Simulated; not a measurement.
# InGaAs2: other elements on the same sites, part 3 of 3

Aim: put other elements on the sites of InGaAs2 (Ga → B, In → Tl), relax each crystal within the symmetry of the start, and see how size, gap and stability follow.

DFT r2SCAN, scalar-relativistic, plane waves, PAW. Earlier steps stand in the parts before.

## 6. Full relaxation (TlBAs2)

The input, input.yaml:

```yaml
crystal:
  lattice:
    - [1.9124786859, 1.1041700841, 6.7542326248]
    - [-1.9124786859, 1.1041700841, 6.7542326248]
    - [0.0, -2.2083401682, 6.7542326248]
  atoms:
    - { symbol: Tl, position: [0.6188612207, 0.6188612207, 0.6188612207] }
    - { symbol: B, position: [0.1226081762, 0.1226081762, 0.1226081762] }
    - { symbol: As, position: [0.0222086611, 0.0222086611, 0.0222086611] }
    - { symbol: As, position: [0.486322942, 0.486322942, 0.486322942] }
basis:
  ecutwfc: 500
kpoints:
  mp_grid: { grid: [12, 12, 12] }
hamiltonian:
  xc: r2scan
scf:
  occupations: { method: gaussian, width: 0.1 }
output:
  forces: true
  stress: true
  eigenvalues: true
relax:
  adjacent_minimum: "off"
  f_tol: 0.01
  max_steps: 60
  cell: { stress_tol: 0.1 }
```

Started as:

```sh
dft run input.yaml --threads 1 --pin off --max-ram 2560MiB --backend cpu --events-out ev --progress --plain --runs-dir out
```

What it wrote:

```text
Warning: RAYON_NUM_THREADS=1 ignored (pool sized by the plan → 1); use --threads N
basis.fft_grid_basis auto: the FFT boxes are laid along the combinations [[1, 0, -1], [0, 1, -1], [0, 0, 1]] of the cell's own vectors, 3.825, 3.825 and 7.106 Å long. The dense box has 30×30×54 points. Along the cell's own vectors, as sized, it would have 54×54×54, 3.24 times as many. Of the 6 symmetry operations that the crystal satisfies within crystal.symmetry.tolerance (time reversal apart; of a slab, those that keep its plane) the dense box along the cell's own vectors carries 6, and the one as laid loses 4 of those. basis.fft_grid_basis: typed keeps the cell's own vectors: state it where this run's energies or levels are differenced outside the engine with another run's, or held beside a run that keeps those vectors.
Engine: dft, x86_64-unknown-linux-gnu
Pseudopotentials: kind: paw
Pseudopotential: Tl, paw, valence charge 13, recommended cutoff 500 eV (meta_gga), Tl.paw
Pseudopotential: B, paw, valence charge 3, recommended cutoff 500 eV (meta_gga), B.paw
Pseudopotential: As, paw, valence charge 15, recommended cutoff 500 eV (meta_gga), As.paw
Functional definition: r2SCAN
  parameter k0 = 0.174
  parameter k1 = 0.065
  parameter a1 = 4.9479
  exchange = r2scan_x(k0 = k0, k1 = k1, a1 = a1)
  correlation = r2scan_c
Crystal: 4 atoms, lattice volume = 85.578 Å³
Basis set: ecut = 500 eV, 2161 PW (Γ), FFT grids on a1−a3, a2−a3, a3, exchange–correlation on 120×120×216 points (64 copies of the dense FFT grid, shifted against one another)
Bands: 28, of which v1, the nominal top of the filled ones, is band 23 counted from 1 (22 counted from 0)
Symmetry: 6 space group operations
Space group: R3m (ITA 160), of the structure as read, at distance tolerance 4.4e-5 Å
k-points: 189 of 1728 (time reversal used)
Non-local potential: Tl, projectors of the file, l = 0: 2, l = 1: 2, l = 2: 2, l = 3: 1
Non-local potential: B, projectors of the file, l = 0: 2, l = 1: 2, l = 2: 1
Non-local potential: As, projectors of the file, l = 0: 2, l = 1: 2, l = 2: 3, l = 3: 1
PAW form: soft (Blöchl's): semilocal exchange-correlation on the pseudo side does not see the compensation charge
PAW frozen core: Tl, regenerated for the run's functional (the file was generated under x = pbe(κ = 0.804, μ = 0.2195149727645171), c = pbe(β = 0.06672455060314922))
PAW frozen core: B, regenerated for the run's functional (the file was generated under x = pbe(κ = 0.804, μ = 0.2195149727645171), c = pbe(β = 0.06672455060314922))
PAW frozen core: As, regenerated for the run's functional (the file was generated under x = pbe(κ = 0.804, μ = 0.2195149727645171), c = pbe(β = 0.06672455060314922))
PAW one-centre angular grid: Tl, 590 points (default); XC on 160 Gauss nodes
PAW one-centre angular grid: B, 302 points (default); XC on 160 Gauss nodes
PAW one-centre angular grid: As, 590 points (default); XC on 160 Gauss nodes
Initial density: superposition of atomic densities (neutral atoms: chi_scale 0, normalization atom), corrected by the library's trained network
Initial wavefunctions: pseudopotential atomic-orbital guess
Functional: x = r2scan, c = r2scan; τ floored in thin density (d = 2e-4 eV/Å³)
SCF iter   1: F=—  HF=-21342.676223 eV  |F-HF|=—  |Δ(HF+E_count)|=         —  Δρ=8.89e-3  dr2=9.57e-2  dr2_τ=6.60e-2  ethr=1.77e-3  ⟨swp⟩=5.7  Hψ=23182  notcnv=0
preconditioner: auto → LDOS  [metal: Δε(μ)=0.022 eV  Ē_g=11.808 eV  σ=0.100 eV  W_gap=0.12  n_scr=28 (ndim 8)  ℏωp=20.5 eV  f_vac=0.028  D(μ)=0.68/eV (n_scr^D=2)  β→1.0]
SCF iter   2: F=—  HF=-21342.703501 eV  |F-HF|=—  |Δ(HF+E_count)|=   2.73e-2  Δρ=7.11e-3  dr2=6.67e-2  dr2_τ=4.64e-3  ethr=2.08e-4  ⟨swp⟩=2.3  Hψ=12026  notcnv=0  defer=141
SCF iter   3: F=—  HF=-21342.676914 eV  |F-HF|=—  |Δ(HF+E_count)|=   2.66e-2  Δρ=7.47e-4  dr2=7.12e-4  dr2_τ=1.97e-5  ethr=1.45e-4  ⟨swp⟩=2.0  Hψ=10304  notcnv=0  defer=141
SCF iter   4: F=—  HF=-21342.676926 eV  |F-HF|=—  |Δ(HF+E_count)|=   1.25e-5  Δρ=2.42e-4  dr2=6.96e-5  dr2_τ=8.69e-6  ethr=1.55e-6  ⟨swp⟩=2.0  Hψ=9501  notcnv=0  defer=141
SCF iter   5: F=—  HF=-21342.676905 eV  |F-HF|=—  |Δ(HF+E_count)|=   2.15e-5  Δρ=4.74e-5  dr2=1.62e-6  dr2_τ=1.64e-7  ethr=1.51e-7  ⟨swp⟩=2.0  Hψ=9616  notcnv=0  defer=141
SCF iter   6: F=—  HF=-21342.676905 eV  |F-HF|=—  |Δ(HF+E_count)|=   8.22e-7  Δρ=1.45e-5  dr2=3.39e-7  dr2_τ=1.53e-8  ethr=3.52e-9  ⟨swp⟩=2.0  Hψ=9516  notcnv=0  defer=141
SCF iter   7: F=-21342.676905 eV  HF=-21342.676905 eV  |F-HF|=5.14e-9  |Δ(HF+E_count)|=   1.64e-8  Δρ=4.18e-6  dr2=1.80e-8  dr2_τ=9.02e-10  ethr=2.17e-10  ⟨swp⟩=9.0  Hψ=25350  notcnv=0
SCF 1 converged in 7 iterations: F = -21342.676905 eV  dr2 = 1.80e-8
relax step   1: F+E_penalty+E_count = -21342.67690546 eV  Δ(F+E_penalty+E_count) = +0.000e0 eV  max|allowed force component| = 1.414e-1 eV/Å  Δτ_max = 0.0000 Å  P = -0.232 GPa  Ω = 85.578 Å³  (7 SCF iters, dr2 threshold 1.00e-7 eV, accepted)
Crystal: 4 atoms, lattice volume = 85.310 Å³
Initial density: handed on by an earlier stage of this run
Initial wavefunctions: those handed on with the density
iter 1 solved again at ethr=3.40e-6 eV; its pass at ethr=3.10e-3 eV (dr2=1.56e-3 eV) is discarded
SCF iter   1: F=—  HF=-21342.672740 eV  |F-HF|=—  |Δ(HF+E_count)|=         —  Δρ=9.52e-4  dr2=1.57e-3  dr2_τ=3.17e-3  ethr=3.40e-6  ⟨swp⟩=2.1  Hψ=26956  notcnv=0
preconditioner: auto → LDOS  [metal: Δε(μ)=0.017 eV  Ē_g=11.707 eV  σ=0.100 eV  W_gap=0.10  n_scr=28 (ndim 8)  ℏωp=20.5 eV  f_vac=0.029  D(μ)=0.76/eV (n_scr^D=2)  β→1.0]
SCF iter   2: F=—  HF=-21342.676000 eV  |F-HF|=—  |Δ(HF+E_count)|=   3.26e-3  Δρ=7.68e-4  dr2=1.57e-3  dr2_τ=3.85e-5  ethr=3.40e-6  ⟨swp⟩=2.3  Hψ=9725  notcnv=0
SCF iter   3: F=—  HF=-21342.675622 eV  |F-HF|=—  |Δ(HF+E_count)|=   3.78e-4  Δρ=1.69e-4  dr2=3.71e-5  dr2_τ=1.47e-6  ethr=3.40e-6  ⟨swp⟩=2.1  Hψ=7582  notcnv=0
SCF iter   4: F=—  HF=-21342.675625 eV  |F-HF|=—  |Δ(HF+E_count)|=   2.70e-6  Δρ=4.16e-5  dr2=1.34e-6  dr2_τ=1.47e-7  ethr=8.06e-8  ⟨swp⟩=2.3  Hψ=8443  notcnv=0
SCF iter   5: F=-21342.675625 eV  HF=-21342.675625 eV  |F-HF|=1.92e-7  |Δ(HF+E_count)|=   2.44e-7  Δρ=1.49e-5  dr2=2.39e-7  dr2_τ=2.88e-8  ethr=8.70e-10  ⟨swp⟩=7.0  Hψ=25418  notcnv=0
SCF 2 converged in 5 iterations: F = -21342.675625 eV  dr2 = 2.39e-7
relax step   2: F+E_penalty+E_count = -21342.67562468 eV  Δ(F+E_penalty+E_count) = +1.281e-3 eV  max|allowed force component| = 1.586e-1 eV/Å  Δτ_max = 0.0167 Å  P = +0.083 GPa  Ω = 85.310 Å³  energy of the carried Pulay correction = +2.121e-5 eV  (5 SCF iters, dr2 threshold 4.00e-7 eV, rejected (line search))
Crystal: 4 atoms, lattice volume = 85.401 Å³
iter 1 solved again at ethr=1.15e-6 eV; its pass at ethr=3.10e-3 eV (dr2=5.28e-4 eV) is discarded
SCF iter   1: F=—  HF=-21342.677088 eV  |F-HF|=—  |Δ(HF+E_count)|=         —  Δρ=6.04e-4  dr2=5.25e-4  dr2_τ=7.09e-4  ethr=1.15e-6  ⟨swp⟩=2.1  Hψ=27410  notcnv=0
preconditioner: auto → LDOS  [metal: Δε(μ)=0.007 eV  Ē_g=11.704 eV  σ=0.100 eV  W_gap=0.04  n_scr=28 (ndim 8)  ℏωp=20.5 eV  f_vac=0.030  D(μ)=0.74/eV (n_scr^D=2)  β→1.0]
SCF iter   2: F=—  HF=-21342.678037 eV  |F-HF|=—  |Δ(HF+E_count)|=   9.49e-4  Δρ=3.49e-4  dr2=3.14e-4  dr2_τ=6.96e-6  ethr=1.14e-6  ⟨swp⟩=2.1  Hψ=9687  notcnv=0
SCF iter   3: F=—  HF=-21342.677965 eV  |F-HF|=—  |Δ(HF+E_count)|=   7.13e-5  Δρ=9.52e-5  dr2=2.47e-5  dr2_τ=7.21e-7  ethr=6.82e-7  ⟨swp⟩=2.1  Hψ=7588  notcnv=0
SCF iter   4: F=—  HF=-21342.677961 eV  |F-HF|=—  |Δ(HF+E_count)|=   4.41e-6  Δρ=2.29e-5  dr2=3.95e-7  dr2_τ=3.14e-8  ethr=5.37e-8  ⟨swp⟩=2.0  Hψ=7285  notcnv=0
SCF iter   5: F=—  HF=-21342.677961 eV  |F-HF|=—  |Δ(HF+E_count)|=   3.19e-8  Δρ=7.63e-6  dr2=5.42e-8  dr2_τ=8.62e-9  ethr=8.59e-10  ⟨swp⟩=2.0  Hψ=9653  notcnv=0
SCF iter   6: F=—  HF=-21342.677961 eV  |F-HF|=—  |Δ(HF+E_count)|=   2.25e-8  Δρ=1.41e-6  dr2=1.10e-9  dr2_τ=6.20e-11  ethr=1.18e-10  ⟨swp⟩=2.0  Hψ=9638  notcnv=0
SCF iter   7: F=-21342.677961 eV  HF=-21342.677961 eV  |F-HF|=2.55e-11  |Δ(HF+E_count)|=   1.78e-9  Δρ=4.00e-7  dr2=1.35e-10  dr2_τ=1.32e-11  ethr=1.00e-12  ⟨swp⟩=5.9  Hψ=23664  notcnv=0
SCF 3 converged in 7 iterations: F = -21342.677961 eV  dr2 = 1.35e-10
relax step   3: F+E_penalty+E_count = -21342.67796078 eV  Δ(F+E_penalty+E_count) = -1.055e-3 eV  max|allowed force component| = 1.513e-2 eV/Å  Δτ_max = 0.0083 Å  P = +0.009 GPa  Ω = 85.401 Å³  energy of the carried Pulay correction = +1.399e-5 eV  (7 SCF iters, accepted)
Crystal: 4 atoms, lattice volume = 85.385 Å³
iter 1 solved again at ethr=2.05e-9 eV; its pass at ethr=3.10e-3 eV (dr2=9.41e-7 eV) is discarded
SCF iter   1: F=—  HF=-21342.677964 eV  |F-HF|=—  |Δ(HF+E_count)|=         —  Δρ=3.31e-5  dr2=8.15e-7  dr2_τ=3.17e-6  ethr=2.05e-9  ⟨swp⟩=3.0  Hψ=28897  notcnv=0
preconditioner: auto → LDOS  [metal: Δε(μ)=0.011 eV  Ē_g=11.699 eV  σ=0.100 eV  W_gap=0.06  n_scr=28 (ndim 8)  ℏωp=20.5 eV  f_vac=0.030  D(μ)=0.74/eV (n_scr^D=2)  β→1.0]
SCF iter   2: F=—  HF=-21342.677968 eV  |F-HF|=—  |Δ(HF+E_count)|=   4.42e-6  Δρ=1.35e-5  dr2=1.92e-7  dr2_τ=1.15e-8  ethr=1.77e-9  ⟨swp⟩=2.0  Hψ=7961  notcnv=0
SCF iter   3: F=—  HF=-21342.677968 eV  |F-HF|=—  |Δ(HF+E_count)|=   3.86e-8  Δρ=4.05e-6  dr2=2.42e-8  dr2_τ=1.84e-9  ethr=4.18e-10  ⟨swp⟩=2.1  Hψ=7942  notcnv=0
SCF iter   4: F=-21342.677968 eV  HF=-21342.677968 eV  |F-HF|=9.46e-10  |Δ(HF+E_count)|=   4.75e-9  Δρ=7.55e-7  dr2=1.15e-9  dr2_τ=5.62e-11  ethr=3.11e-11  ⟨swp⟩=5.0  Hψ=17834  notcnv=0
SCF 4 converged in 4 iterations: F = -21342.677968 eV  dr2 = 1.15e-9
relax step   4: F+E_penalty+E_count = -21342.67796815 eV  Δ(F+E_penalty+E_count) = -7.368e-6 eV  max|allowed force component| = 9.981e-3 eV/Å  Δτ_max = 0.0004 Å  P = +0.024 GPa  Ω = 85.385 Å³  energy of the carried Pulay correction = +1.525e-5 eV  (4 SCF iters, dr2 threshold 1.43e-8 eV, accepted)
Initial wavefunctions: pseudopotential atomic-orbital guess (no wavefunctions were taken with the density)
iter 1 solved again at ethr=2.97e-8 eV; its pass at ethr=3.10e-3 eV (dr2=1.36e-5 eV) is discarded
SCF iter   1: F=—  HF=-21342.677950 eV  |F-HF|=—  |Δ(HF+E_count)|=         —  Δρ=1.28e-6  dr2=1.29e-9  dr2_τ=7.40e-10  ethr=2.97e-8  ⟨swp⟩=3.9  Hψ=39125  notcnv=0
eigensolver tolerance schedule: the retry pair's looser diagonalisation over-reported the residual by 10550.40 of it (diagonalisation noise at 0.11 of the residual, at the tolerance the schedule requests for it); recorded, not acted on — ethr = c·dr2/N_el stays at c = 1.0e-1
SCF iter   2: F=—  HF=-21342.677953 eV  |F-HF|=—  |Δ(HF+E_count)|=   3.00e-6  Δρ=5.57e-7  dr2=9.90e-10  dr2_τ=9.83e-12  ethr=2.81e-12  ⟨swp⟩=2.8  Hψ=10889  notcnv=0
SCF iter   3: F=-21342.677953 eV  HF=-21342.677953 eV  |F-HF|=2.91e-11  |Δ(HF+E_count)|=  2.36e-10  Δρ=1.60e-7  dr2=3.66e-11  dr2_τ=8.21e-13  ethr=1.00e-12  ⟨swp⟩=4.0  Hψ=24641  notcnv=0
SCF 5 converged in 3 iterations: F = -21342.677953 eV  dr2 = 3.66e-11
relax step   5: F+E_penalty+E_count = -21342.67795264 eV  Δ(F+E_penalty+E_count) = +1.551e-5 eV  max|allowed force component| = 9.990e-3 eV/Å  Δτ_max = 0.0000 Å  P = +0.023 GPa  Ω = 85.385 Å³  stress off target by 2.68e-2 GPa  SCF on the basis re-selected at this cell (its energy is not comparable with the rows above)  (3 SCF iters)
basis re-selected at this cell: Δ(F+E_penalty+E_count) = +1.551e-5 eV, ΔP = -0.000 GPa vs the last step (what re-selecting the basis moved, of the pressure what is left beyond the Pulay correction that the steps carried, after the strain that the cell walked since its last selection, with what the two solves' SCF thresholds leave and, on support functions, any second-order correction that the steps lacked; it is no measure of the basis error at this ecutwfc). This SCF's stress stands 2.68e-2 GPa from its target on what of the cell is left free (relax.cell.stress_tol is 1.00e-1 GPa) and its largest allowed force component is 9.99e-3 eV/Å (relax.f_tol is 1.00e-2 eV/Å): within both
SCF converged after 3 iterations
Free energy (F): -21342.677953 eV
Harris-Foulkes:  -21342.677953 eV  (|F-HF|=2.91e-11)
Internal energy: -21342.674243 eV  (E = F + TS)
E sigma→0 (E₀):  -21342.676098 eV
Entropy (-TS):   -0.003710 eV (-0.927 meV/atom)
Fermi energy:    9.606092 eV
--- Per-component energies (eV) ---
  E_band       = -527.332874
  E_kinetic    = 586.321007
  E_local      = -4789.397854  (includes V_loc(G=0)·N_el)
  E_nonlocal   = -1010.582125
  E_hartree    = 2437.755064
  E_xc         = -394.862641
  E_vxc        = -362.271840  (∫ρ·V_xc dr)
  E_paw        = -13971.807814  (= ΣΔE_a)
  E_vpaw       = 150.403640  (= ΣTr[D̂ρ^β])
  E_aug_tail   = 0.000006  (compensation charges beyond the density's cutoff)
  E_vtau       = 22.684131  (kinetic-family band-sum trace: ∫τ·v_τ [+ j·A + Jᵃ·Aᵃ] dr)
  E_ewald      = -4198.206390
  E_core_change = -1.893497  (= ΣΔE_core)
  E_smearing   = -0.003710  (= −TS)
  E_closure    = 0.000000  (closes the sum)
  Σ components = -21342.677953   (vs F -21342.677953, Δ=0.00e0)
--- Forces (eV/Å), atoms counted from 1 ---
  atom   1  Tl     0.00000000    -0.00000000     0.00125437
  atom   2  B     -0.00000000    -0.00000000    -0.00379590
  atom   3  As    -0.00000000     0.00000000    -0.00744691
  atom   4  As    -0.00000000     0.00000000     0.00999110
  max |Σ_I F_I| component: 2.66e-6 eV/Å
--- Stress (GPa, compression-positive) ---
        0.021700       0.000000       0.000000
        0.000000       0.021700       0.000000
        0.000000       0.000000       0.026829
  P = ⅓ Tr σ = 0.0234 GPa (0.234 kbar)
--- Band table (eV; the first three rows and the last of 189) ---
  k-point 0: bands = ["-27.9242", "-27.9031", "-27.9031", "-27.8669", "-27.8669", "-26.8730", "-26.8541", "-26.8541", "-26.8339", "-26.8339", "-5.0892", "-3.5832", "-3.1058", "-3.1058", "-2.8707", "-2.8707", "-2.3607", "0.7425", "6.9784", "6.9784", "7.7831", "9.0416", "9.7669", "10.0272", "10.0272", "12.3069", "12.3069", "13.7045"]
  k-point 1: bands = ["-27.9241", "-27.9032", "-27.9031", "-27.8669", "-27.8667", "-26.8729", "-26.8541", "-26.8541", "-26.8339", "-26.8337", "-5.0220", "-3.6005", "-3.0934", "-3.0820", "-2.8811", "-2.8697", "-2.2881", "0.8030", "6.2442", "6.8503", "7.8915", "8.5721", "9.8606", "10.0415", "10.3249", "12.1792", "12.5530", "14.0243"]
  k-point 2: bands = ["-27.9238", "-27.9034", "-27.9032", "-27.8669", "-27.8661", "-26.8727", "-26.8543", "-26.8540", "-26.8339", "-26.8333", "-4.8298", "-3.6426", "-3.0630", "-3.0278", "-2.8895", "-2.8627", "-2.0885", "0.9671", "5.1303", "6.5427", "7.2469", "7.9114", "9.4563", "10.4222", "10.7551", "12.3158", "13.1891", "13.8266"]
  k-point 188: bands = ["-27.9242", "-27.9031", "-27.9031", "-27.8669", "-27.8669", "-26.8730", "-26.8541", "-26.8541", "-26.8339", "-26.8339", "-4.8270", "-3.6864", "-3.1064", "-3.1064", "-3.0786", "-2.8706", "-2.8706", "2.9265", "4.2786", "7.0745", "7.0745", "9.3719", "9.6253", "9.6253", "12.1441", "12.6858", "12.6858", "13.2210"]
--- Relaxed structure (4 steps of the walk, 3 accepted, 1 SCFs on fresh bases) ---
  F+E_penalty+E_count = -21342.67795264 eV   max|allowed force component| = 9.990e-3 eV/Å   (the final SCF, on the basis selected at the relaxed cell)
  cell:  # Å, volume = 85.3852 Å³
    - [1.9106289655719113, 1.1031021475944387, 6.752106634848006]
    - [-1.9106289655719113, 1.1031021475944387, 6.752106634848006]
    - [-4.337959643002e-34, -2.2062042951888774, 6.752106634848006]
  atoms:
    - { symbol: Tl, position: [0.6190980201156595, 0.6190980201156595, 0.6190980201156595] }
    - { symbol: B, position: [0.12220603107101112, 0.12220603107101112, 0.12220603107101112] }
    - { symbol: As, position: [0.022157174219136166, 0.022157174219136166, 0.022157174219136166] }
    - { symbol: As, position: [0.48653977459419323, 0.48653977459419323, 0.48653977459419323] }
```

Run time: 8 min. Hardware: 1 thread of Oxide Virtual Turin-like (Zen 5), shared host; peak memory 0.9 GiB.

Relaxation path:

| step | E - E(step 1) (eV/cell) | largest force component (eV/Å) | pressure (GPa) | volume (Å³) |
| --- | --- | --- | --- | --- |
| 1 | 0.0000 | 0.1414 | -0.23 | 85.58 |
| 2 | 0.0013 | 0.1586 | 0.08 | 85.31 |
| 3 | -0.0011 | 0.0151 | 0.01 | 85.40 |
| 4 | -0.0011 | 0.0100 | 0.02 | 85.39 |
| 5 | -0.0010 | 0.0100 | 0.02 | 85.39 |

Step 1 is the start. Step 5 repeats the geometry before it on a plane-wave basis chosen anew for that cell, so its energy need not be comparable with the rows above. Step 2 was tried and not accepted.

Lengths and angles in the start's conventional setting:

|  | before | after | change |
| --- | --- | --- | --- |
| a (Å) | 3.825 | 3.821 | -0.1 % |
| b (Å) | 3.825 | 3.821 | -0.1 % |
| c (Å) | 20.263 | 20.256 | 0.0 % |
| volume (Å³/atom) | 21.39 | 21.35 | -0.2 % |
| shortest distance (Å) | 2.034 | 2.027 | -0.4 % |
| space group (0.01 Å) | R3m | R3m | same |

Forces and stress were held to the start's 6 operations: a distortion of lower symmetry was not tested.

## 7. The crystals compared

Lengths are those of the vectors of the cell that was run:

```tsv
swap	formula	volume (Å³/atom)	a (Å)	b (Å)	c (Å)	gap (eV)	space group	ΔH_f (eV/atom)
none	InGaAs2	25.62	7.238	7.238	7.238	0.12 d	R3m (160)	-0.387
Ga → B, In → Tl	TlBAs2	21.35	7.103	7.103	7.103	metal	R3m (160)	0.407
```

Lengths are those of the computed cell. Gaps are Kohn-Sham gaps over the whole zone (d direct, i indirect). ΔH_f is taken against the elements in their standard states, computed with the same functional; temperature and zero-point motion are left out.

## 8. Results

The summary covers parts 1 to 3.

| quantity | value |
| --- | --- |
| Ga → B, In → Tl (TlBAs2) | 21.35 Å³/atom, gap none (metal), ΔH_f +0.41 eV/atom |

What this shows: The volume per atom moves by -16.7 % with Ga → B, In → Tl. The start has a gap, but TlBAs2 comes out metallic. InGaAs2 has the lowest formation energy in this structure (-0.39 eV/atom). TlBAs2 lies above the elements, so it would not form from them in this structure. A negative value alone does not show stability: other structures and competing compounds were not computed. Spin-orbit coupling is left out, which matters for the bands of Tl.
